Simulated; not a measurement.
# LaNi2As2: elastic constants, part 2 of 4

Aim: for LaNi2As2, find the equilibrium cell, relax to small forces and stress and get the elastic tensor.

DFT r2SCAN, scalar-relativistic, plane waves, PAW. The steps go on from the part before.

### Step 3. Full relaxation

input.yaml, as its differences from that of step 2:

```diff
@@ -14,3 +14,3 @@
 kpoints:
-  mp_grid: { grid: [6, 6, 6] }
+  mp_grid: { grid: [12, 12, 12] }
 hamiltonian:
@@ -23 +23,10 @@
   eigenvalues: true
+  write_density: true
+  write_potential: true
+  elf: true
+  volumetric_format: npy
+relax:
+  adjacent_minimum: "off"
+  f_tol: 0.005
+  max_steps: 80
+  cell: { stress_tol: 0.05 }
```

Run with:

```sh
$ dft run input.yaml --threads 2 --pin off --max-ram 5120MiB --backend cpu --events-out ev --progress --plain --runs-dir out
```

The program printed:

```text
Warning: RAYON_NUM_THREADS=2 ignored (pool sized by the plan → 2); use --threads N
Engine: dft, x86_64-unknown-linux-gnu
[... 5 set-up lines as earlier in the session ...]
  parameter k0 = 0.174
  parameter k1 = 0.065
  parameter a1 = 4.9479
  exchange = r2scan_x(k0 = k0, k1 = k1, a1 = a1)
  correlation = r2scan_c
Crystal: 5 atoms, lattice volume = 84.796 Å³
Basis set: ecut = 500 eV, 2163 PW (Γ), exchange–correlation on 180×180×180 points (64 copies of the dense FFT grid, shifted against one another)
Bands: 47, of which v1, the nominal top of the filled ones, is band 39 counted from 1 (38 counted from 0)
Symmetry: 16 space group operations
Space group: I4/mmm (ITA 139), of the structure as read, at distance tolerance 4.4e-5 Å
k-points: 163 of 1728
Non-local potential: La, projectors of the file, l = 0: 3, l = 1: 2, l = 2: 2, l = 3: 3
Non-local potential: Ni, projectors of the file, l = 0: 3, l = 1: 2, l = 2: 3, l = 3: 1
Non-local potential: As, projectors of the file, l = 0: 2, l = 1: 2, l = 2: 3, l = 3: 1
PAW form: soft (Blöchl's): semilocal exchange-correlation on the pseudo side does not see the compensation charge
PAW frozen core: La, regenerated for the run's functional (the file was generated under x = pbe(κ = 0.804, μ = 0.2195149727645171), c = pbe(β = 0.06672455060314922))
PAW frozen core: Ni, regenerated for the run's functional (the file was generated under x = pbe(κ = 0.804, μ = 0.2195149727645171), c = pbe(β = 0.06672455060314922))
PAW frozen core: As, regenerated for the run's functional (the file was generated under x = pbe(κ = 0.804, μ = 0.2195149727645171), c = pbe(β = 0.06672455060314922))
PAW one-centre angular grid: La, 974 points (default); XC on 160 Gauss nodes
PAW one-centre angular grid: Ni, 590 points (default); XC on 160 Gauss nodes
PAW one-centre angular grid: As, 590 points (default); XC on 160 Gauss nodes
Initial density: superposition of atomic densities (neutral atoms: chi_scale 0, normalization atom), corrected by the library's trained network
Initial wavefunctions: pseudopotential atomic-orbital guess
Functional: x = r2scan, c = r2scan; τ floored in thin density (d = 2e-4 eV/Å³)
SCF iter   1: F=—  HF=-27688.787150 eV  |F-HF|=—  |Δ(HF+E_count)|=         —  Δρ=3.57e-2  dr2=1.12e0  dr2_τ=1.21e-1  ethr=1.77e-3  ⟨swp⟩=5.8  Hψ=26944  notcnv=0
preconditioner: auto → Kerker (q_TF=auto, 2.685 Å⁻¹)  [metal: Δε(μ)=0.030 eV  Ē_g=8.644 eV  σ=0.100 eV  W_gap=0.17  n_scr=32 (ndim 8)  ℏωp=25.2 eV  f_vac=0.000  D(μ)=1.92/eV (n_scr^D=10)]
SCF iter   2: F=—  HF=-27689.001923 eV  |F-HF|=—  |Δ(HF+E_count)|=   2.15e-1  Δρ=3.81e-2  dr2=7.35e-1  dr2_τ=6.84e-3  ethr=1.45e-3  ⟨swp⟩=3.0  Hψ=12875  notcnv=0  defer=481
SCF iter   3: F=—  HF=-27688.906030 eV  |F-HF|=—  |Δ(HF+E_count)|=   9.59e-2  Δρ=8.59e-3  dr2=1.18e-1  dr2_τ=2.22e-4  ethr=9.54e-4  ⟨swp⟩=2.8  Hψ=10521  notcnv=0  defer=479
SCF iter   4: F=—  HF=-27688.888787 eV  |F-HF|=—  |Δ(HF+E_count)|=   1.72e-2  Δρ=4.83e-3  dr2=1.20e-2  dr2_τ=1.62e-4  ethr=1.53e-4  ⟨swp⟩=2.3  Hψ=10055  notcnv=0  defer=461
SCF iter   5: F=—  HF=-27688.888988 eV  |F-HF|=—  |Δ(HF+E_count)|=   2.01e-4  Δρ=1.59e-3  dr2=2.76e-3  dr2_τ=1.53e-5  ethr=1.56e-5  ⟨swp⟩=2.0  Hψ=12150  notcnv=0  defer=461
SCF iter   6: F=—  HF=-27688.888724 eV  |F-HF|=—  |Δ(HF+E_count)|=   2.64e-4  Δρ=1.28e-3  dr2=1.38e-3  dr2_τ=3.31e-6  ethr=3.58e-6  ⟨swp⟩=2.0  Hψ=11452  notcnv=0  defer=461
SCF iter   7: F=—  HF=-27688.888656 eV  |F-HF|=—  |Δ(HF+E_count)|=   6.83e-5  Δρ=6.16e-4  dr2=2.75e-4  dr2_τ=1.36e-6  ethr=1.79e-6  ⟨swp⟩=1.8  Hψ=7455  notcnv=0  defer=461
SCF iter   8: F=—  HF=-27688.888641 eV  |F-HF|=—  |Δ(HF+E_count)|=   1.51e-5  Δρ=1.06e-4  dr2=9.88e-6  dr2_τ=8.24e-8  ethr=3.57e-7  ⟨swp⟩=2.0  Hψ=8509  notcnv=0  defer=461
SCF iter   9: F=—  HF=-27688.888678 eV  |F-HF|=—  |Δ(HF+E_count)|=   3.69e-5  Δρ=5.78e-5  dr2=2.28e-6  dr2_τ=8.86e-9  ethr=1.28e-8  ⟨swp⟩=2.0  Hψ=12639  notcnv=0  defer=461
SCF iter  10: F=-27688.888678 eV  HF=-27688.888678 eV  |F-HF|=1.24e-8  |Δ(HF+E_count)|=   6.98e-8  Δρ=9.88e-6  dr2=7.03e-8  dr2_τ=7.44e-10  ethr=1.30e-10  ⟨swp⟩=13.9  Hψ=59633  notcnv=0
SCF 1 converged in 10 iterations: F = -27688.888678 eV  dr2 = 7.03e-8
relax step   1: F+E_penalty+E_count = -27688.88867793 eV  Δ(F+E_penalty+E_count) = +0.000e0 eV  max|allowed force component| = 2.285e-1 eV/Å  Δτ_max = 0.0000 Å  P = +2.494 GPa  Ω = 84.796 Å³  (10 SCF iters, dr2 threshold 1.00e-7 eV, accepted)
Crystal: 5 atoms, lattice volume = 86.516 Å³
Basis set: ecut = 500 eV, 2187 PW (Γ), exchange–correlation on 180×180×180 points (64 copies of the dense FFT grid, shifted against one another)
Initial density: handed on by an earlier stage of this run
Initial wavefunctions: those handed on with the density
iter 1 solved again at ethr=1.07e-5 eV; its pass at ethr=3.10e-3 eV (dr2=8.27e-3 eV) is discarded
SCF iter   1: F=—  HF=-27688.882057 eV  |F-HF|=—  |Δ(HF+E_count)|=         —  Δρ=2.15e-3  dr2=8.29e-3  dr2_τ=9.81e-3  ethr=1.07e-5  ⟨swp⟩=2.0  Hψ=39666  notcnv=0
preconditioner: auto → Kerker (q_TF=auto, 2.676 Å⁻¹)  [metal: Δε(μ)=0.005 eV  Ē_g=8.042 eV  σ=0.100 eV  W_gap=0.03  n_scr=32 (ndim 8)  ℏωp=24.9 eV  f_vac=0.000  D(μ)=2.23/eV (n_scr^D=14)]
SCF iter   2: F=—  HF=-27688.900961 eV  |F-HF|=—  |Δ(HF+E_count)|=   1.89e-2  Δρ=8.46e-4  dr2=1.18e-3  dr2_τ=2.14e-5  ethr=1.07e-5  ⟨swp⟩=2.0  Hψ=11004  notcnv=0
SCF iter   3: F=—  HF=-27688.900803 eV  |F-HF|=—  |Δ(HF+E_count)|=   1.58e-4  Δρ=8.32e-4  dr2=5.13e-4  dr2_τ=1.91e-6  ethr=1.53e-6  ⟨swp⟩=2.0  Hψ=12534  notcnv=0
SCF iter   4: F=—  HF=-27688.900755 eV  |F-HF|=—  |Δ(HF+E_count)|=   4.84e-5  Δρ=5.43e-4  dr2=3.11e-4  dr2_τ=2.21e-6  ethr=6.66e-7  ⟨swp⟩=2.0  Hψ=10132  notcnv=0
SCF iter   5: F=—  HF=-27688.900758 eV  |F-HF|=—  |Δ(HF+E_count)|=   3.68e-6  Δρ=3.75e-4  dr2=8.89e-5  dr2_τ=2.29e-7  ethr=4.04e-7  ⟨swp⟩=2.0  Hψ=9987  notcnv=0
SCF iter   6: F=—  HF=-27688.900751 eV  |F-HF|=—  |Δ(HF+E_count)|=   7.14e-6  Δρ=1.03e-4  dr2=7.33e-6  dr2_τ=1.10e-7  ethr=1.15e-7  ⟨swp⟩=2.0  Hψ=9837  notcnv=0
SCF iter   7: F=—  HF=-27688.900752 eV  |F-HF|=—  |Δ(HF+E_count)|=   8.91e-7  Δρ=6.39e-5  dr2=2.60e-6  dr2_τ=1.15e-8  ethr=9.52e-9  ⟨swp⟩=2.0  Hψ=12711  notcnv=0
SCF iter   8: F=-27688.900752 eV  HF=-27688.900752 eV  |F-HF|=3.45e-7  |Δ(HF+E_count)|=   2.41e-7  Δρ=2.50e-5  dr2=3.99e-7  dr2_τ=2.00e-9  ethr=6.49e-10  ⟨swp⟩=8.1  Hψ=55680  notcnv=0
SCF 2 converged in 8 iterations: F = -27688.900752 eV  dr2 = 3.99e-7
relax step   2: F+E_penalty+E_count = -27688.90075203 eV  Δ(F+E_penalty+E_count) = -1.207e-2 eV  max|allowed force component| = 1.110e-1 eV/Å  Δτ_max = 0.0031 Å  P = +0.129 GPa  Ω = 86.516 Å³  energy of the carried Pulay correction = -9.468e-4 eV  (8 SCF iters, dr2 threshold 5.00e-7 eV, accepted)
Crystal: 5 atoms, lattice volume = 86.511 Å³
Basis set: ecut = 500 eV, 2195 PW (Γ), exchange–correlation on 180×180×180 points (64 copies of the dense FFT grid, shifted against one another)
iter 1 solved again at ethr=3.89e-7 eV; its pass at ethr=3.10e-3 eV (dr2=2.99e-4 eV) is discarded
SCF iter   1: F=—  HF=-27688.901635 eV  |F-HF|=—  |Δ(HF+E_count)|=         —  Δρ=6.88e-4  dr2=2.86e-4  dr2_τ=5.20e-4  ethr=3.89e-7  ⟨swp⟩=2.4  Hψ=34030  notcnv=0
preconditioner: auto → Kerker (q_TF=auto, 2.676 Å⁻¹)  [metal: Δε(μ)=0.015 eV  Ē_g=8.038 eV  σ=0.100 eV  W_gap=0.08  n_scr=32 (ndim 8)  ℏωp=24.9 eV  f_vac=0.000  D(μ)=2.18/eV (n_scr^D=10)]
SCF iter   2: F=—  HF=-27688.902238 eV  |F-HF|=—  |Δ(HF+E_count)|=   6.02e-4  Δρ=4.28e-4  dr2=7.96e-5  dr2_τ=2.03e-6  ethr=3.71e-7  ⟨swp⟩=2.0  Hψ=10968  notcnv=0
SCF iter   3: F=—  HF=-27688.902270 eV  |F-HF|=—  |Δ(HF+E_count)|=   3.17e-5  Δρ=6.22e-4  dr2=3.03e-4  dr2_τ=1.11e-6  ethr=1.03e-7  ⟨swp⟩=2.0  Hψ=13948  notcnv=0  recentre
SCF iter   4: F=—  HF=-27688.902242 eV  |F-HF|=—  |Δ(HF+E_count)|=   2.81e-5  Δρ=1.31e-4  dr2=1.20e-5  dr2_τ=1.15e-7  ethr=1.03e-7  ⟨swp⟩=2.0  Hψ=9849  notcnv=0
SCF iter   5: F=—  HF=-27688.902241 eV  |F-HF|=—  |Δ(HF+E_count)|=   8.56e-8  Δρ=4.66e-5  dr2=2.62e-6  dr2_τ=3.79e-8  ethr=1.56e-8  ⟨swp⟩=2.0  Hψ=9668  notcnv=0
SCF iter   6: F=-27688.902241 eV  HF=-27688.902242 eV  |F-HF|=2.42e-7  |Δ(HF+E_count)|=   1.50e-7  Δρ=2.21e-5  dr2=4.10e-7  dr2_τ=2.52e-9  ethr=6.49e-10  ⟨swp⟩=8.8  Hψ=58162  notcnv=0
SCF 3 converged in 6 iterations: F = -27688.902241 eV  dr2 = 4.10e-7
relax step   3: F+E_penalty+E_count = -27688.90224136 eV  Δ(F+E_penalty+E_count) = -1.489e-3 eV  max|allowed force component| = 2.393e-2 eV/Å  Δτ_max = 0.0086 Å  P = +0.007 GPa  Ω = 86.511 Å³  energy of the carried Pulay correction = -9.438e-4 eV  (6 SCF iters, dr2 threshold 5.00e-7 eV, accepted)
Crystal: 5 atoms, lattice volume = 86.490 Å³
iter 1 solved again at ethr=4.39e-8 eV; its pass at ethr=3.10e-3 eV (dr2=3.38e-5 eV) is discarded
SCF iter   1: F=—  HF=-27688.902279 eV  |F-HF|=—  |Δ(HF+E_count)|=         —  Δρ=2.09e-4  dr2=3.22e-5  dr2_τ=4.84e-5  ethr=4.39e-8  ⟨swp⟩=2.3  Hψ=32741  notcnv=0
preconditioner: auto → Kerker (q_TF=auto, 2.676 Å⁻¹)  [metal: Δε(μ)=0.018 eV  Ē_g=8.042 eV  σ=0.100 eV  W_gap=0.10  n_scr=32 (ndim 8)  ℏωp=24.9 eV  f_vac=0.000  D(μ)=2.18/eV (n_scr^D=10)]
SCF iter   2: F=—  HF=-27688.902334 eV  |F-HF|=—  |Δ(HF+E_count)|=   5.52e-5  Δρ=1.57e-4  dr2=1.12e-5  dr2_τ=2.08e-7  ethr=4.18e-8  ⟨swp⟩=2.0  Hψ=10933  notcnv=0
SCF iter   3: F=—  HF=-27688.902335 eV  |F-HF|=—  |Δ(HF+E_count)|=   1.45e-6  Δρ=1.65e-4  dr2=2.45e-5  dr2_τ=1.06e-7  ethr=1.46e-8  ⟨swp⟩=2.0  Hψ=13762  notcnv=0
SCF iter   4: F=—  HF=-27688.902333 eV  |F-HF|=—  |Δ(HF+E_count)|=   1.90e-6  Δρ=3.17e-5  dr2=1.15e-6  dr2_τ=1.29e-8  ethr=1.46e-8  ⟨swp⟩=2.0  Hψ=9468  notcnv=0
SCF iter   5: F=—  HF=-27688.902333 eV  |F-HF|=—  |Δ(HF+E_count)|=   5.68e-9  Δρ=1.30e-5  dr2=2.08e-7  dr2_τ=4.05e-9  ethr=1.49e-9  ⟨swp⟩=2.0  Hψ=10045  notcnv=0
SCF iter   6: F=-27688.902333 eV  HF=-27688.902333 eV  |F-HF|=1.70e-8  |Δ(HF+E_count)|=   1.03e-8  Δρ=6.94e-6  dr2=3.30e-8  dr2_τ=2.64e-10  ethr=4.65e-11  ⟨swp⟩=7.9  Hψ=53954  notcnv=0
SCF 4 converged in 6 iterations: F = -27688.902333 eV  dr2 = 3.30e-8
relax step   4: F+E_penalty+E_count = -27688.90233334 eV  Δ(F+E_penalty+E_count) = -9.198e-5 eV  max|allowed force component| = 1.092e-3 eV/Å  Δτ_max = 0.0026 Å  P = -0.001 GPa  Ω = 86.490 Å³  energy of the carried Pulay correction = -9.327e-4 eV  (6 SCF iters, dr2 threshold 3.58e-8 eV, accepted)
Initial wavefunctions: pseudopotential atomic-orbital guess (no wavefunctions were taken with the density)
iter 1 solved again at ethr=1.33e-7 eV; its pass at ethr=3.10e-3 eV (dr2=1.03e-4 eV) is discarded
SCF iter   1: F=—  HF=-27688.903180 eV  |F-HF|=—  |Δ(HF+E_count)|=         —  Δρ=1.28e-4  dr2=6.63e-7  dr2_τ=8.58e-7  ethr=1.33e-7  ⟨swp⟩=3.2  Hψ=48084  notcnv=0
preconditioner: auto → Kerker (q_TF=auto, 2.676 Å⁻¹)  [metal: Δε(μ)=0.018 eV  Ē_g=8.044 eV  σ=0.100 eV  W_gap=0.10  n_scr=32 (ndim 8)  ℏωp=24.9 eV  f_vac=0.000  D(μ)=2.18/eV (n_scr^D=10)]
SCF iter   2: F=—  HF=-27688.903305 eV  |F-HF|=—  |Δ(HF+E_count)|=   1.25e-4  Δρ=1.31e-4  dr2=8.22e-6  dr2_τ=8.52e-7  ethr=8.61e-10  ⟨swp⟩=2.1  Hψ=13990  notcnv=0
SCF iter   3: F=—  HF=-27688.903326 eV  |F-HF|=—  |Δ(HF+E_count)|=   2.08e-5  Δρ=7.61e-5  dr2=2.60e-6  dr2_τ=3.20e-7  ethr=8.61e-10  ⟨swp⟩=2.1  Hψ=13992  notcnv=0
SCF iter   4: F=—  HF=-27688.903336 eV  |F-HF|=—  |Δ(HF+E_count)|=   1.10e-5  Δρ=9.51e-6  dr2=3.75e-8  dr2_τ=1.74e-9  ethr=8.61e-10  ⟨swp⟩=2.0  Hψ=13734  notcnv=0
SCF iter   5: F=—  HF=-27688.903337 eV  |F-HF|=—  |Δ(HF+E_count)|=   4.52e-8  Δρ=8.01e-6  dr2=4.34e-8  dr2_τ=1.14e-9  ethr=4.87e-11  ⟨swp⟩=2.0  Hψ=13943  notcnv=0
SCF iter   6: F=—  HF=-27688.903337 eV  |F-HF|=—  |Δ(HF+E_count)|=   3.46e-8  Δρ=1.58e-6  dr2=2.34e-9  dr2_τ=1.81e-10  ethr=4.87e-11  ⟨swp⟩=2.0  Hψ=9035  notcnv=0
SCF iter   7: F=—  HF=-27688.903337 eV  |F-HF|=—  |Δ(HF+E_count)|=   5.83e-9  Δρ=4.11e-7  dr2=2.49e-10  dr2_τ=1.93e-11  ethr=3.03e-12  ⟨swp⟩=2.2  Hψ=11017  notcnv=0
SCF iter   8: F=-27688.903337 eV  HF=-27688.903337 eV  |F-HF|=1.02e-10  |Δ(HF+E_count)|=  4.98e-10  Δρ=1.84e-7  dr2=2.86e-11  dr2_τ=3.29e-12  ethr=1.00e-12  ⟨swp⟩=5.5  Hψ=41529  notcnv=0
SCF 5 converged in 8 iterations: F = -27688.903337 eV  dr2 = 2.86e-11
relax step   5: F+E_penalty+E_count = -27688.90333657 eV  Δ(F+E_penalty+E_count) = -1.003e-3 eV  max|allowed force component| = 8.688e-4 eV/Å  Δτ_max = 0.0000 Å  P = +0.006 GPa  Ω = 86.490 Å³  stress off target by 1.40e-2 GPa  SCF on the basis re-selected at this cell (its energy is not comparable with the rows above)  (8 SCF iters)
basis re-selected at this cell: Δ(F+E_penalty+E_count) = -1.003e-3 eV, ΔP = +0.007 GPa vs the last step (what re-selecting the basis moved, of the pressure what is left beyond the Pulay correction that the steps carried, after the strain that the cell walked since its last selection, with what the two solves' SCF thresholds leave and, on support functions, any second-order correction that the steps lacked; it is no measure of the basis error at this ecutwfc). This SCF's stress stands 1.40e-2 GPa from its target on what of the cell is left free (relax.cell.stress_tol is 5.00e-2 GPa) and its largest allowed force component is 8.69e-4 eV/Å (relax.f_tol is 5.00e-3 eV/Å): within both
SCF converged after 8 iterations
Free energy (F): -27688.903337 eV
Harris-Foulkes:  -27688.903337 eV  (|F-HF|=1.02e-10)
Internal energy: -27688.892413 eV  (E = F + TS)
E sigma→0 (E₀):  -27688.897875 eV
Entropy (-TS):   -0.010924 eV (-2.185 meV/atom)
Fermi energy:    15.127806 eV
--- Per-component energies (eV) ---
  E_band       = -1083.799505
  E_kinetic    = 972.073984
  E_local      = -13006.302534  (includes V_loc(G=0)·N_el)
  E_nonlocal   = 49.509374
  E_hartree    = 6101.547082
  E_xc         = -440.103790
  E_vxc        = -565.815441  (∫ρ·V_xc dr)
  E_paw        = -12436.187277  (= ΣΔE_a)
  E_vpaw       = -770.712486  (= ΣTr[D̂ρ^β])
  E_aug_tail   = 0.000463  (compensation charges beyond the density's cutoff)
  E_vtau       = 34.352510  (kinetic-family band-sum trace: ∫τ·v_τ [+ j·A + Jᵃ·Aᵃ] dr)
  E_ewald      = -8925.983274
  E_core_change = -3.446440  (= ΣΔE_core)
  E_smearing   = -0.010924  (= −TS)
  E_closure    = -0.000000  (closes the sum)
  Σ components = -27688.903337   (vs F -27688.903337, Δ=0.00e0)
--- Forces (eV/Å), atoms counted from 1 ---
  atom   1  La     0.00000000     0.00000000     0.00000000
  atom   2  Ni    -0.00000000     0.00000000    -0.00000000
  atom   3  Ni     0.00000000     0.00000000     0.00000000
  atom   4  As    -0.00000000    -0.00000000     0.00086880
  atom   5  As     0.00000000     0.00000000    -0.00086880
  max |Σ_I F_I| component: 7.37e-18 eV/Å
--- Stress (GPa, compression-positive) ---
        0.002621      -0.000000      -0.000000
       -0.000000       0.002621      -0.000000
       -0.000000      -0.000000       0.014013
  P = ⅓ Tr σ = 0.0064 GPa (0.064 kbar)
--- Band table (eV; the first three rows and the last of 163) ---
  k-point 0: bands = ["-91.6319", "-91.6293", "-50.6138", "-50.6100", "-50.5741", "-50.5741", "-50.5550", "-50.5550", "-21.6240", "-21.5958", "-21.5958", "-21.5869", "-21.5857", "-21.5857", "-21.5248", "-21.5246", "-21.5162", "-21.5125", "-18.6822", "-2.1269", "-1.9146", "-1.9146", "1.2907", "4.2055", "8.4498", "11.1732", "11.1732", "11.3116", "11.3116", "12.0464", "12.1764", "13.1926", "13.4121", "13.5579", "13.5579", "13.6848", "14.1688", "14.3304", "15.6943", "15.6943", "16.8354", "17.5832", "17.6357", "17.7192", "17.7192", "18.1123", "18.1123"]
  k-point 1: bands = ["-91.6318", "-91.6294", "-50.6136", "-50.6101", "-50.5743", "-50.5727", "-50.5564", "-50.5549", "-21.6240", "-21.5961", "-21.5958", "-21.5868", "-21.5858", "-21.5856", "-21.5246", "-21.5245", "-21.5162", "-21.5126", "-18.6784", "-2.1152", "-1.9797", "-1.9384", "1.4400", "4.1560", "8.5562", "10.9156", "11.0133", "11.1832", "11.4149", "12.1022", "12.2386", "13.1854", "13.4023", "13.5108", "13.5288", "13.6149", "14.2350", "14.2974", "15.2869", "15.9755", "17.0435", "17.5768", "17.6473", "17.7008", "17.7078", "17.8608", "18.1595"]
  k-point 2: bands = ["-91.6315", "-91.6296", "-50.6133", "-50.6104", "-50.5747", "-50.5689", "-50.5603", "-50.5545", "-21.6240", "-21.5970", "-21.5960", "-21.5867", "-21.5861", "-21.5853", "-21.5243", "-21.5242", "-21.5161", "-21.5129", "-18.6680", "-2.1173", "-2.0852", "-2.0026", "1.7994", "4.0447", "8.7493", "10.3550", "10.4481", "11.2210", "11.6245", "12.2408", "12.3541", "13.1685", "13.3380", "13.4164", "13.4568", "13.4597", "14.2733", "14.3151", "14.7948", "16.5920", "17.3930", "17.4791", "17.6465", "17.6510", "17.6524", "17.7523", "17.8127"]
  k-point 162: bands = ["-91.6319", "-91.6293", "-50.6138", "-50.6100", "-50.5741", "-50.5741", "-50.5550", "-50.5550", "-21.6252", "-21.5980", "-21.5980", "-21.5858", "-21.5835", "-21.5835", "-21.5261", "-21.5233", "-21.5149", "-21.5137", "-18.6799", "-2.3212", "-1.9177", "-1.9177", "2.4971", "2.7337", "9.8344", "11.0796", "11.0796", "11.2686", "11.2686", "11.7318", "12.1977", "12.4671", "13.6947", "13.8796", "13.8796", "14.1688", "14.7692", "15.2494", "15.3992", "16.8360", "16.8360", "17.0324", "17.3286", "17.3286", "17.3675", "17.6203", "17.8972"]
--- Relaxed structure (4 steps of the walk, 4 accepted, 1 SCFs on fresh bases) ---
  F+E_penalty+E_count = -27688.90333657 eV   max|allowed force component| = 8.688e-4 eV/Å   (the final SCF, on the basis selected at the relaxed cell)
  cell:  # Å, volume = 86.4903 Å³
    - [-2.0609539118936264, 2.0609539118936264, 5.090620388558616]
    - [2.0609539118936264, -2.0609539118936264, 5.090620388558616]
    - [2.0609539118936264, 2.0609539118936264, -5.090620388558616]
  atoms:
    - { symbol: La, position: [-5.185284759353647e-20, -5.1852847593536485e-20, -1.255484831222723e-35] }
    - { symbol: Ni, position: [0.25000000000000006, 0.75, 0.5] }
    - { symbol: Ni, position: [0.75, 0.25000000000000006, 0.5] }
    - { symbol: As, position: [0.637353348500668, 0.637353348500668, 5.746679839707507e-36] }
    - { symbol: As, position: [0.3626466514993321, 0.3626466514993321, 2.8184353353979497e-36] }
```

It took 1.8 min on 2 threads of Intel Xeon 6975P-C (Granite Rapids), shared host; peak memory 1.3 GiB.

Relaxation path:

| step | E - E(step 1) (eV/cell) | largest force component (eV/Å) | pressure (GPa) | volume (Å³) |
| --- | --- | --- | --- | --- |
| 1 | 0.0000 | 0.2285 | 2.49 | 84.80 |
| 2 | -0.0121 | 0.1110 | 0.13 | 86.52 |
| 3 | -0.0136 | 0.0239 | 0.01 | 86.51 |
| 4 | -0.0137 | 0.0011 | 0.00 | 86.49 |
| 5 | -0.0147 | 0.0009 | 0.01 | 86.49 |

Step 1 is the start. Step 5 repeats the geometry before it on a plane-wave basis chosen anew for that cell, so its energy need not be comparable with the rows above.

Lengths and angles in the start's conventional setting:

|  | before | after | change |
| --- | --- | --- | --- |
| a (Å) | 4.111 | 4.122 | +0.3 % |
| b (Å) | 4.111 | 4.122 | +0.3 % |
| c (Å) | 10.036 | 10.181 | +1.4 % |
| volume (Å³/atom) | 16.96 | 17.30 | +2.0 % |
| shortest distance (Å) | 2.342 | 2.359 | +0.7 % |
| space group (0.01 Å) | I4/mmm | I4/mmm | same |

Forces and stress were held to the start's 16 operations: a distortion of lower symmetry was not tested.

Axes a, b and c in the maps are those of this run's conventional cell (a, b, c = 4.122, 4.122, 10.181 Å).

Density in a lattice plane of the grid's cell (edges 4.12 and 10.18 Å, at 0.000 of the third edge), which holds La and Ni and As.

Values in e/Å³, 12 rows by 6 columns:
```
 1.22  0.58  0.13  0.11  0.13  0.58
 0.10  0.11  0.30  0.88  0.30  0.11
 0.30  0.28  2.63 55.78  2.63  0.28
18.13  1.48  0.42  0.88  0.42  1.48
 5.19  0.74  0.18  0.11  0.18  0.74
 0.31  0.20  0.09  0.06  0.09  0.20
 5.19  0.74  0.18  0.11  0.18  0.74
18.13  1.48  0.42  0.88  0.42  1.48
 0.30  0.28  2.63 55.78  2.63  0.28
 0.10  0.11  0.30  0.88  0.30  0.11
 1.22  0.58  0.13  0.11  0.13  0.58
 1.34  1.56  0.19  0.06  0.19  1.56
```
Columns run along the first of these edges and rows up along the second, over one cell in 6 and 12 even steps from the bottom left corner. Atoms in the plane (fractional): La at (0.00, 0.00), Ni at (0.50, 0.25), Ni at (0.50, 0.75), As at (0.00, 0.64), As at (0.00, 0.36).

ELF in the same plane.

Ten even steps from ' ' (0.02) to '@' (0.84):
```
**@@@@--  ..  --@@@@
%%##--..::--::..--##
    ..::::::::::..  
::::::::--==--::::::
++++--::++%%++::--++
==****::--==::::****
::--##++::::::++##--
::++####==--==####++
******==::..::==****
++++--::..  ..::--++
******==::..::==****
::++####==--==####++
::--##++::::::++##--
==****::::==--::****
++++--::++%%++::--++
::::::::--==--::::::
    ..::::::::::..  
%%##--..::--::..--##
**@@@@--  ..  --@@@@
  ==@@++      ++@@==
```
Columns run along the first of these edges and rows up along the second, over one cell in 10 and 20 even steps from the bottom left corner. Atoms in the plane (fractional): La at (0.00, 0.00), Ni at (0.50, 0.25), Ni at (0.50, 0.75), As at (0.00, 0.64), As at (0.00, 0.36).

Both are smooth fields of the valence electrons: close to the nuclei they are not physical.

The highest ELF values outside the cores: 0.67 beside As, off the lines to its neighbours, 1.0 Å from As.

(Continued in part 3 of 4.)
